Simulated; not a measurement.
A first try at an SCF with some post-processing of CaSnF₄, space group P4/mmm, using the program through its Python package.

Input file `casnf4.xyz`:
```text
6
Lattice="4.004548 0.0 0.0 0.0 4.004548 0.0 0.0 0.0 5.780467" Properties=species:S:1:pos:R:3 pbc="T T T"
Ca    0.00000000    0.00000000    2.89023350
Sn    2.00227400    2.00227400    0.00000000
F     2.00227400    0.00000000    1.53608974
F     2.00227400    0.00000000    4.24437726
F     0.00000000    2.00227400    4.24437726
F     0.60000000    0.00000000    2.89023350
```

Script `analyse_casnf4.py`:
```python
"""Electronic structure of CaSnF4, looked at from several sides."""

from dataclasses import dataclass

import dft as az
import numpy as np
from pymatgen.core import Structure


@dataclass(frozen=True)
class Options:
    cutoff_ev: int = 450
    xc: str = "pbesol"
    tolerance: float = 1e-07
    max_scf: int = 50
    k_spacing: float = 0.36


settings = Options()


def main() -> None:
    cell = az.Crystal.from_extxyz("casnf4.xyz")

    calc = (
        cell.calculation()
        .basis(settings.cutoff_ev)
        .functional(settings.xc)
        .scf(tolerance=settings.tolerance, max_iterations=settings.max_scf)
        .kpoints(spacing=settings.k_spacing)
        .occupations(az.OccupationsMethod.FIXED)
        .stress()
        .density_of_states(energy_step=0.05, method="smearing", broadening_width=0.1)
        .band_table()
    )
    session = calc.session()
    planned = session.plan(threads=1)
    out = planned.execute()
    r = out.report

    print(f"free energy      {r['free_energy_ev']:.5f} eV")
    print(f"per atom         {r['free_energy_ev'] / len(out.lattice.sites):.5f} eV")
    print(f"SCF iterations   {r['n_iterations']}  (converged: {r['converged']})")

    final = Structure(out.lattice.cell_ang, [s.symbol for s in out.lattice.sites], [s.position_frac for s in out.lattice.sites])
    distances = np.array([n.nn_distance for shell in final.get_all_neighbors(5.0) for n in shell])
    values, counts = np.unique(distances.round(2), return_counts=True)
    print("distance (A)  neighbours per atom")
    for value, count in list(zip(values, counts))[:14]:
        print(f"{value:10.2f} {count / len(final):10.2f}")

    print(final)

    # principal values and the von Mises stress of the deviator
    principal = np.linalg.eigvalsh(np.array(r["stress_gpa"]))
    mises = np.sqrt(0.5 * sum((principal[i] - principal[i - 1]) ** 2 for i in range(3)))
    print("principal stresses (GPa, compression positive):", np.round(principal, 3))
    print(f"mean {principal.mean():.3f} GPa, von Mises {mises:.3f} GPa, PV = {principal.mean() * r['setup']['cell_volume_ang3'] / 160.21766:.4f} eV")

    dos = out.density_of_states()
    energy = np.asarray(dos.energies_ev) - dos.fermi_ev
    states, count = np.asarray(dos.spin_summed_g_bin_mean_per_ev), np.asarray(dos.spin_summed_integrated)
    g_fermi = float(np.interp(0.0, energy, states))
    print(f"g(E_F) = {g_fermi:.3f} states/eV per cell")
    for low, high in ((-10, -6), (-6, -3), (-3, 0), (0, 3)):
        print(f"states between {low} and {high} eV: {np.interp(high, energy, count) - np.interp(low, energy, count):.3f}")

    # band edges over the mesh points; the true edges can lie between them
    levels = np.array(r["eigenvalues_ev"])
    filled = round(r["n_electrons"] / 2)
    top, bottom = levels[:, filled - 1], levels[:, filled]
    print("top of band", filled, "at k =", r["kpoints_frac"][top.argmax()], f"{top.max():.4f} eV")
    print("bottom of band", filled + 1, "at k =", r["kpoints_frac"][bottom.argmin()], f"{bottom.min():.4f} eV")
    print(f"gap by band count {bottom.min() - top.max():.3f} eV, least direct gap {(bottom - top).min():.3f} eV")


if __name__ == "__main__":
    main()
```

`python analyse_casnf4.py` gives:
```text
DeckWarning: output.stress: scf.convergence.dr2_threshold = 1e-7 eV (the SCF's general default) is looser than the 6e-10 eV advised for a printed stress (1e-10 eV for each atom of the cell: 6). What an SCF threshold leaves in a stress goes as its square root, [...]
RunWarning: iter 4: σ=0 fill of 26 bands saw a band overlap (occupied 8.3552 eV > unoccupied 8.0089 eV) — on an unconverged iterate often a transient of an unconverged empty band; one that stands at the close is told there (band_overlap_at_count); if the run [...]
free energy      -10605.33030 eV
per atom         -1767.55505 eV
SCF iterations   16  (converged: True)
distance (A)  neighbours per atom
      0.60       0.33
      1.95       0.67
      2.42       2.00
      2.49       0.67
      2.52       2.00
      2.71       0.33
      2.83       1.33
      2.93       0.67
      3.07       0.33
      3.40       0.33
      3.79       1.33
      3.92       1.33
      4.00       4.00
      4.05       3.33
Full Formula (Ca1 Sn1 F4)
Reduced Formula: CaSnF4
abc   :   4.004548   4.004548   5.780467
angles:  90.000000  90.000000  90.000000
pbc   :       True       True       True
Sites (6)
  #  SP          a    b         c
---  ----  -------  ---  --------
  0  Ca    0        0    0.5
  1  Sn    0.5      0.5  0
  2  F     0.5      0    0.265738
  3  F     0.5      0    0.734262
  4  F     0        0.5  0.734262
  5  F     0.14983  0    0.5
principal stresses (GPa, compression positive): [  -6.475    2.478 1881.641]
mean 625.881 GPa, von Mises 1883.655 GPa, PV = 362.1192 eV
g(E_F) = 2.474 states/eV per cell
states between -10 and -6 eV: 11.008
states between -6 and -3 eV: 11.513
states between -3 and 0 eV: 2.095
states between 0 and 3 eV: 8.100
top of band 26 at k = [0.2, 0.0, 0.0] 7.3849 eV
bottom of band 27 at k = [0.0, 0.4, 0.0] 7.4941 eV
gap by band count 0.109 eV, least direct gap 0.239 eV
```
(Warnings from the package without file and line, shortened.)

The script ran to its end, but the result can't be trusted. Why?

The fault: two atoms almost overlap. The correction:

```diff
--- casnf4.xyz
+++ casnf4.xyz
@@ -8 +8 @@
-F     0.60000000    0.00000000    2.89023350
+F     0.00000000    2.00227400    1.53608974
```

With that change:

Output of `python analyse_casnf4.py`:
```text
DeckWarning: output.stress: scf.convergence.dr2_threshold = 1e-7 eV (the SCF's general default) is looser than the 6e-10 eV advised for a printed stress (1e-10 eV for each atom of the cell: 6). What [...]
free energy      -10952.38574 eV
per atom         -1825.39762 eV
SCF iterations   7  (converged: True)
distance (A)  neighbours per atom
      2.42       2.67
      2.52       2.67
      2.71       0.67
      2.83       2.67
      3.07       0.67
      3.92       2.67
      4.00       4.00
      4.05       2.67
      4.18       2.67
      4.68       5.33
      4.69       2.67
      4.73       5.33
      4.83       2.67
      4.86       2.67
Full Formula (Ca1 Sn1 F4)
Reduced Formula: CaSnF4
abc   :   4.004548   4.004548   5.780467
angles:  90.000000  90.000000  90.000000
pbc   :       True       True       True
Sites (6)
  #  SP      a    b         c
---  ----  ---  ---  --------
  0  Ca    0    0    0.5
  1  Sn    0.5  0.5  0
  2  F     0.5  0    0.265738
  3  F     0.5  0    0.734262
  4  F     0    0.5  0.734262
  5  F     0    0.5  0.265738
principal stresses (GPa, compression positive): [-3.8   -3.325 -3.325]
mean -3.483 GPa, von Mises 0.476 GPa, PV = -2.0153 eV
g(E_F) = 1.636 states/eV per cell
states between -10 and -6 eV: 1.735
states between -6 and -3 eV: 14.074
states between -3 and 0 eV: 10.086
states between 0 and 3 eV: 0.105
top of band 26 at k = [0.4, 0.4, -0.5] 5.1872 eV
bottom of band 27 at k = [0.0, 0.0, -0.5] 8.6220 eV
gap by band count 3.435 eV, least direct gap 4.126 eV
```
(Warnings from the package without file and line, shortened.)

What to keep in mind:
- Total energies depend on the potentials; only differences at equal settings carry meaning.
- Along an axis with an odd division the mesh misses the point at one half; a gap read on a finite mesh is an upper bound on this functional's gap.
- Semilocal gaps usually lie well under measured ones.
- Under fixed occupations the level called the Fermi level is the highest filled one on the SCF mesh; off the mesh a filled band can lie a little above it.
- The crystal has a gap of about 3.43 eV on the mesh; any density of states at or just above the Fermi level is the tail of the broadening.
- This cell is a computed structure, which may not be the phase found in nature.
- Gaps and levels are Kohn-Sham values on a finite set of k-points, without spin-orbit coupling.
- The computed bands are complete only to about 7.3 eV above the Fermi level; beyond that the density of states is undercounted.
- The whole script took 5 s on 1 thread of Arm Neoverse V1, on a shared host, peak memory 0.43 GiB.

(Lines on the test bed's own set-up are left out of the output.)
